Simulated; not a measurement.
# GeH− (singlet): the correlation ladder at distance Ge1–H2 = 1.812 Å, aug-cc-pVTZ

Aim: climb from Hartree-Fock through coupled cluster and multireference methods for GeH− (singlet) at one geometry and basis, and see what each rung misses.

Program: an electronic-structure code, Gaussian basis. Level of theory: aug-cc-pVTZ, core rule «outside noble gas», up to 14 orbitals frozen. These are calculated values, not measurements.

The runs, in order: UHF; CCSD(T) on RHF; CCSD(T) on UHF; BCCD(T) on RHF; CCSDT(Q) on RHF; CCSDT(Q) on UHF; CCSDTQ on RHF; CASSCF and MRCISD+Q, 2 electrons in 2 orbitals; CASSCF and NEVPT2, 2 electrons in 2 orbitals; CASSCF and MRCISD+Q, 6 electrons in 5 orbitals; CASSCF and NEVPT2, 6 electrons in 5 orbitals.

3 further runs of the same task are left out: 3 that didn't finish.

## 1. What is computed

The geometry derives from a PBE0/def2-TZVPD stationary point (not a proven minimum). One bond is set to the value named and the two fragments are kept rigid. No spin-orbit coupling is included. The filled d shell of Ge may be among the frozen orbitals whatever the setting's name suggests; the logs give the count.

2 atoms, charge -1, spin multiplicity 1.

Atoms are counted from 1 here; the program's logs count them from 0.

Bond lengths: Ge1–H2 1.812 Å.

In the tables R marks a restricted determinant and U an unrestricted one; 'pair' is the active space of 2 electrons in 2 orbitals; 'valence' is the active space of 6 electrons in 5 orbitals; energies count from the table's Hartree-Fock row.

## 2. UHF

in.yaml

```yaml
crystal:
  periodic: [false, false, false]
  atoms:
    - {symbol: Ge, position_ang: [0.000000, 0.000000, 0.000000]}
    - {symbol: H, position_ang: [0.000000, 0.000000, 1.812000]}
basis:
  gaussian: {orbitals: aug-cc-pVTZ}
total_charge: -1
magnetization: {spin_polarized: true, initial_magnetization: 0}
hamiltonian: {xc: hf}
output: {orbitals: {seedname: orbitals}}
```

Launch:

```
$ dft run in.yaml --threads 1 --pin off --events-out ev --progress --plain --max-ram 3956MiB --backend cpu
```

Output:

```text
Functional definition: HF
  name "HF"
  cite "Fock, Z. Phys. 61, 126 (1930) doi:10.1007/BF01340294"
  parent pbe
  exchange = exact_x
  correlation = 0
627 factors; their error is unknown
mean field evaluation 1: about -56485.6680 eV, gradient 1.1e1 eV
mean field evaluation 2: about -56487.0673 eV, gradient 7.5e0 eV
mean field evaluation 4: about -56487.2992 eV, gradient 4.7e-1 eV
mean field evaluation 8: about -56488.3301 eV, gradient 1.2e0 eV
mean field evaluation 16: about -56486.6752 eV, gradient 1.2e1 eV
mean field evaluation 32: about -56487.3078 eV, gradient 2.2e-3 eV
mean field evaluation 64: about -56486.4695 eV, gradient 1.4e0 eV
mean field -56489.35821484 eV, -2075.9456245333 hartree, gradient 9.9e-6 eV, S^2 1.034041; 2 other end points of the search recorded, 0 dependent functions left out
reference -56489.35821484 eV, -2075.9456245333 hartree; 17, 17 occupied and 65, 65 virtual orbitals, 627 factors
Total energy: -56489.35821484 eV, -2075.9456245333 hartree
```

Wall time 2.7 s (1 thread of AMD EPYC 7R13, shared host).

From the report: ⟨S²⟩ of the determinant 1.034 (pure singlet: 0.00). The determinant is far from a pure spin state, so its energy mixes those of several spin states (harmless only where they are near-degenerate, as at dissociation).

The unrestricted solution breaks the spin symmetry, so the restricted determinant is unstable here.

## 3. CCSD(T) on RHF

in.yaml: that of step 2 with these lines changed.

```diff
@@ -8,4 +8,4 @@
 total_charge: -1
-magnetization: {spin_polarized: true, initial_magnetization: 0}
-hamiltonian: {xc: hf}
-output: {orbitals: {seedname: orbitals}}
+magnetization: {spin_polarized: false}
+correlation: {method: ccsd_t, electrons: outside_noble_gas}
+output: {forces: true}
```

Launched as before.

Output, shortened:

```text
Functional definition: HF
  name "HF"
  cite "Fock, Z. Phys. 61, 126 (1930) doi:10.1007/BF01340294"
  parent pbe
[...]
504 factors; integrals over basis functions are off by at most 1.1e-3 eV
[...]
mean field -56488.33239125 eV, -2075.9079262114 hartree, gradient 1.9e-6 eV, S^2 0.000000; 4 other end points of the search recorded, 0 dependent functions left out; unrestricted orbitals would lower it
[...]
unrestricted determinant -56489.35855554 eV, -2075.9456370536 hartree, S^2 1.0340
14 core orbitals not correlated: weight in the atoms' cores, before any rotation towards them, 1.000 or more for the frozen orbitals, at most 0.000 for the correlated occupied ones
reference -56488.33239125 eV, -2075.9079262114 hartree; 3, 3 occupied and 65, 65 virtual orbitals, 504 factors
second order -2.93432265 eV of doubles, -0.00000000 eV of singles
cycle   1  -3.35927657 eV  change   -4.2e-1 eV  update   6.9e-2
[...]
cycle  15  -3.60684559 eV  change    1.2e-6 eV  update   1.0e-6
perturbative correction -0.18317893 eV, -0.0067317017 hartree
[...]
Total energy: -56492.12241577 eV, -2076.0472070435 hartree
Atom 0 at     0.000000     0.000000     0.000000 Å, force     0.000000     0.000000     1.317737 eV/Å
Atom 1 at     0.000000     0.000000     1.812000 Å, force    -0.000000    -0.000000    -1.317737 eV/Å
Dipole moment:    -0.000000    -0.000000    -0.208992 e Å
```

Wall time 7.5 s (1 thread of AMD EPYC 7R13, shared host).

From the report: correlation -3.7900 eV; T1 0.016; largest double amplitude 0.12.

## 4. CCSD(T) on UHF

in.yaml: that of step 3 with these lines changed.

```diff
@@ -8,3 +8,3 @@
 total_charge: -1
-magnetization: {spin_polarized: false}
+magnetization: {spin_polarized: true, initial_magnetization: 0}
 correlation: {method: ccsd_t, electrons: outside_noble_gas}
```

Same command.

Output, shortened:

```text
Functional definition: HF
  name "HF"
  cite "Fock, Z. Phys. 61, 126 (1930) doi:10.1007/BF01340294"
  parent pbe
[...]
504 factors; integrals over basis functions are off by at most 1.1e-3 eV
[...]
mean field -56489.35855554 eV, -2075.9456370536 hartree, gradient 1.1e-6 eV, S^2 1.034041; 17 other end points of the search recorded, 0 dependent functions left out
determinant -56489.35855554 eV, -2075.9456370536 hartree, with singles and doubles -56492.55299067 eV, -2076.0630303794 hartree
determinant -56487.76535638 eV, -2075.8870880644 hartree, with singles and doubles -56490.74180735 eV, -2075.9964706199 hartree
determinant -56487.22826312 eV, -2075.8673502511 hartree, with singles and doubles -56490.14392670 eV, -2075.9744989114 hartree
determinant -56486.82945469 eV, -2075.8526943119 hartree, with singles and doubles -56489.87936983 eV, -2075.9647766259 hartree
[...]
14 core orbitals not correlated: weight in the atoms' cores, before any rotation towards them, 1.000 or more for the frozen orbitals, at most 0.000 for the correlated occupied ones
reference -56489.35855554 eV, -2075.9456370536 hartree; 3, 3 occupied and 65, 65 virtual orbitals, 504 factors
second order -2.49074147 eV of doubles, -0.00000000 eV of singles
cycle   1  -3.12289599 eV  change   -1.6e-1 eV  update   2.0e-2
[...]
cycle  15  -3.13752127 eV  change    4.0e-7 eV  update   7.6e-7
perturbative correction -0.16144803 eV, -0.0059331056 hartree
WARN: the results are in doubt because among natural orbitals full CI differs from the method by +0.341 eV
[...]
Total energy: -56492.65752484 eV, -2076.0668719391 hartree
Atom 0 at     0.000000     0.000000     0.000000 Å, force    -0.000000    -0.000000     1.252856 eV/Å
Atom 1 at     0.000000     0.000000     1.812000 Å, force     0.000000     0.000000    -1.252856 eV/Å
Dipole moment:     0.000000    -0.000000    -0.225307 e Å
In doubt: among natural orbitals full CI differs from the method by +0.341 eV
```

It took 36 s on 1 thread of AMD EPYC 7R13, shared host; peak memory 0.4 GiB.

From the report: ⟨S²⟩ of the determinant 1.034 (pure singlet: 0.00); correlation -3.2990 eV; T1 0.021; largest double amplitude 0.13. The determinant is far from a pure spin state, so its energy mixes those of several spin states (harmless only where they are near-degenerate, as at dissociation). The program marks this result as in doubt; its last lines say why.

## 5. BCCD(T) on RHF

in.yaml

```yaml
crystal:
  periodic: [false, false, false]
  atoms:
    - {symbol: Ge, position_ang: [0.000000, 0.000000, 0.000000]}
    - {symbol: H, position_ang: [0.000000, 0.000000, 1.812000]}
basis:
  gaussian: {orbitals: aug-cc-pVTZ}
total_charge: -1
magnetization: {spin_polarized: false}
correlation: {method: bccd_t, electrons: outside_noble_gas}
```

Launched as before.

Output, shortened:

```text
Functional definition: HF
  name "HF"
  cite "Fock, Z. Phys. 61, 126 (1930) doi:10.1007/BF01340294"
  parent pbe
[...]
504 factors; integrals over basis functions are off by at most 1.1e-3 eV
[...]
mean field -56488.33239125 eV, -2075.9079262114 hartree, gradient 1.9e-6 eV, S^2 0.000000; 4 other end points of the search recorded, 0 dependent functions left out; unrestricted orbitals would lower it
[...]
unrestricted determinant -56489.35855554 eV, -2075.9456370536 hartree, S^2 1.0340
14 core orbitals not correlated: weight in the atoms' cores, before any rotation towards them, 1.000 or more for the frozen orbitals, at most 0.000 for the correlated occupied ones
reference -56488.33239125 eV, -2075.9079262114 hartree; 3, 3 occupied and 65, 65 virtual orbitals, 504 factors
second order -2.93432265 eV of doubles, -0.00000000 eV of singles
cycle   1  -3.36483531 eV  change   -4.3e-1 eV  update   6.9e-2
[...]
cycle  14  -3.60188952 eV  change    3.9e-6 eV  update   2.4e-6
perturbative correction -0.18806009 eV, -0.0069110808 hartree
Total energy: -56492.12234086 eV, -2076.0472042907 hartree
```

Wall time 6 s (1 thread of AMD EPYC 7R13, shared host).

From the report: correlation -3.7899 eV; largest double amplitude 0.12.

## 6. CCSDT(Q) on RHF

in.yaml: that of step 5 with these lines changed.

```diff
@@ -9,2 +9,2 @@
 magnetization: {spin_polarized: false}
-correlation: {method: bccd_t, electrons: outside_noble_gas}
+correlation: {method: ccsdt_q, electrons: outside_noble_gas}
```

Launched as before.

Output, shortened:

```text
Functional definition: HF
  name "HF"
  cite "Fock, Z. Phys. 61, 126 (1930) doi:10.1007/BF01340294"
  parent pbe
[...]
872 factors; integrals over basis functions are off by at most 1.9e-7 eV
[...]
mean field -56488.33239294 eV, -2075.9079262736 hartree, gradient 4.2e-6 eV, S^2 0.000000; 4 other end points of the search recorded, 0 dependent functions left out; unrestricted orbitals would lower it
[...]
unrestricted determinant -56489.35855728 eV, -2075.9456371178 hartree, S^2 1.0340
14 core orbitals not correlated: weight in the atoms' cores, before any rotation towards them, 1.000 or more for the frozen orbitals, at most 0.000 for the correlated occupied ones
reference -56488.33239294 eV, -2075.9079262736 hartree; 3, 3 occupied and 65, 65 virtual orbitals, 872 factors
second order -2.93433977 eV of doubles, -0.00000000 eV of singles
cycle   1  -3.35926752 eV  change   -4.2e-1 eV  update   8.0e-2
[...]
cycle  22  -3.92886491 eV  change   -2.4e-7 eV  update   3.4e-7
perturbative correction -0.04896186 eV, -0.0017993151 hartree
Total energy: -56492.31021971 eV, -2076.0541087112 hartree
```

Wall time 26 s (1 thread of AMD EPYC 7R13, shared host); peak memory 0.4 GiB.

From the report: correlation -3.9778 eV; T1 0.021; largest double amplitude 0.47.

## 7. CCSDT(Q) on UHF

in.yaml: that of step 6 with these lines changed.

```diff
@@ -8,3 +8,3 @@
 total_charge: -1
-magnetization: {spin_polarized: false}
+magnetization: {spin_polarized: true, initial_magnetization: 0}
 correlation: {method: ccsdt_q, electrons: outside_noble_gas}
```

Launch:

```
$ dft run in.yaml --threads 5 --pin off --events-out ev --progress --plain --max-ram 130560MiB --backend cuda --devices 0, --max-vram 75GiB
```

Output, shortened:

```text
Functional definition: HF
  name "HF"
  cite "Fock, Z. Phys. 61, 126 (1930) doi:10.1007/BF01340294"
  parent pbe
[...]
872 factors; integrals over basis functions are off by at most 1.9e-7 eV
[...]
mean field -56489.35855729 eV, -2075.9456371178 hartree, gradient 6.6e-7 eV, S^2 1.034041; 17 other end points of the search recorded, 0 dependent functions left out
determinant -56489.35855729 eV, -2075.9456371178 hartree, with singles and doubles -56492.55392184 eV, -2076.0630645993 hartree
determinant -56487.76536449 eV, -2075.8870883624 hartree, with singles and doubles -56490.74277575 eV, -2075.9965062083 hartree
determinant -56487.22826599 eV, -2075.8673503567 hartree, with singles and doubles -56490.14286151 eV, -2075.9744597662 hartree
determinant -56486.82945656 eV, -2075.8526943803 hartree, with singles and doubles -56489.87735642 eV, -2075.9647026343 hartree
[...]
determinant -56485.97538577 eV, -2075.8213078577 hartree, with singles and doubles -56488.37281597 eV, -2075.9094117925 hartree
determinant -56488.33239294 eV, -2075.9079262736 hartree, with singles and doubles -56492.01075372 eV, -2076.0431035391 hartree
14 core orbitals not correlated: weight in the atoms' cores, before any rotation towards them, 1.000 or more for the frozen orbitals, at most 0.000 for the correlated occupied ones
reference -56489.35855729 eV, -2075.9456371178 hartree; 3, 3 occupied and 65, 65 virtual orbitals, 872 factors
second order -2.49074823 eV of doubles, -0.00000000 eV of singles
cycle   1  -2.90363457 eV  change   -4.1e-1 eV  update   7.4e-2
[...]
cycle  27  -3.48291524 eV  change   -7.6e-8 eV  update   9.6e-8
perturbative correction -0.05896003 eV, -0.0021667413 hartree
WARN: the results are in doubt because among natural orbitals full CI differs from the method by +0.750 eV
Total energy: -56492.90043256 eV, -2076.0757986333 hartree
In doubt: among natural orbitals full CI differs from the method by +0.750 eV
```

Wall time 6 s (1 × H100 with 5 threads of AMD EPYC 7R13, shared host); peak host memory 0.83 GiB.

From the report: ⟨S²⟩ of the determinant 1.034 (pure singlet: 0.00); correlation -3.5419 eV; T1 0.023; largest double amplitude 0.51. The determinant is far from a pure spin state, so its energy mixes those of several spin states (harmless only where they are near-degenerate, as at dissociation). The program marks this result as in doubt; its last lines say why.

[end of part 1 of 2]
